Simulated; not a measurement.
# SiRu2: the cost of one run

Computed with an electronic-structure code (DFT PBE, scalar-relativistic, plane waves, PAW, unless a step names another level, unless a step's input says otherwise).

1 further run of the same task is left out (it didn't finish).

## Step 1: The starting structure

It takes space group Pnma (No. 62, orthorhombic). The conventional cell has a = 5.304 Å, b = 4.030 Å, c = 7.442 Å, α = 90.00°, β = 90.00°, γ = 90.00°. Around Si (site symmetry m) lie 7 Ru at 2.46 to 2.51 Å. Ru (site symmetry m) has 5 Si at 2.46 to 2.89 Å and 8 Ru at 2.71 to 2.85 Å as nearest neighbours. Ru (site symmetry m) is surrounded by 5 Si at 2.46 to 2.84 Å and 8 Ru at 2.75 to 2.85 Å.

Structure file:

```xyz
12
Lattice="5.3038 0.0000 0.0000 0.0000 4.0301 0.0000 0.0000 0.0000 7.4425" Properties=species:S:1:pos:R:3 pbc="T T T"
Si    1.5869    1.0075    6.7113
Si    3.7169    3.0226    0.7311
Si    4.2388    1.0075    4.4524
Si    1.0650    3.0226    2.9901
Ru    2.7261    3.0226    5.8641
Ru    2.5777    1.0075    1.5784
Ru    0.0742    3.0226    5.2996
Ru    5.2296    1.0075    2.1429
Ru    4.4200    1.0075    6.9576
Ru    0.8838    3.0226    0.4849
Ru    1.7681    1.0075    4.2061
Ru    3.5356    3.0226    3.2364
```

At a tolerance of 0.05 Å it has space group Pnma (No. 62); it has 13.26 Å³/atom, an uncorrected energy of -0.39 eV/atom over the elements.

## Step 2: Electronic structure at the relaxed geometry

input.yaml reads:

```yaml
crystal:
  lattice:
    - [5.3037851474, 0.0, 0.0]
    - [0.0, 4.0300680003, 0.0]
    - [0.0, 0.0, 7.4424786234]
  atoms:
    - { symbol: Si, position: [0.2992045456, 0.25, 0.9017626436] }
    - { symbol: Si, position: [0.7007954544, 0.75, 0.0982373564] }
    - { symbol: Si, position: [0.7992045456, 0.25, 0.5982373564] }
    - { symbol: Si, position: [0.2007954544, 0.75, 0.4017626436] }
    - { symbol: Ru, position: [0.5139889871, 0.75, 0.7879223858] }
    - { symbol: Ru, position: [0.4860110129, 0.25, 0.2120776142] }
    - { symbol: Ru, position: [0.0139889871, 0.75, 0.7120776142] }
    - { symbol: Ru, position: [0.9860110129, 0.25, 0.2879223858] }
    - { symbol: Ru, position: [0.8333733739, 0.25, 0.934848756] }
    - { symbol: Ru, position: [0.1666266261, 0.75, 0.065151244] }
    - { symbol: Ru, position: [0.3333733739, 0.25, 0.565151244] }
    - { symbol: Ru, position: [0.6666266261, 0.75, 0.434848756] }
basis:
  ecutwfc: 420
kpoints:
  mp_grid: { grid: [8, 10, 6] }
  band_path:
    path:
      - [[0.0, 0.0, 0.0], [0.5, 0.0, 0.0], [0.5, 0.5, 0.0], [0.0, 0.5, 0.0], [0.0, 0.0, 0.0], [0.0, 0.0, 0.5], [0.5, 0.0, 0.5], [0.5, 0.5, 0.5], [0.0, 0.5, 0.5], [0.0, 0.0, 0.5]]
      - [[0.5, 0.0, 0.0], [0.5, 0.0, 0.5]]
      - [[0.0, 0.5, 0.0], [0.0, 0.5, 0.5]]
      - [[0.5, 0.5, 0.0], [0.5, 0.5, 0.5]]
    npoints: 10
hamiltonian:
  xc: pbe
scf:
  occupations: { method: gaussian, width: 0.1 }
  n_extra_bands: 30
output:
  forces: true
  stress: true
  eigenvalues: true
  populations: true
  dos: { projected: true, de: 0.02, nscf_kmesh: { grid: [10, 12, 8] } }
  bader: false
  write_density: true
  write_potential: true
  elf: true
  volumetric_format: npy
```

Started as:

```
$ dft run input.yaml --threads 1 --pin off --max-ram 2560MiB --backend cpu --events-out ev --progress --plain --runs-dir out
```

**Question.** How long does this run take on 1 thread of Intel Xeon Platinum 8488C (Sapphire Rapids), shared host, and how much memory does it need?

About 4.2 min, with a peak of 2.2 GiB.
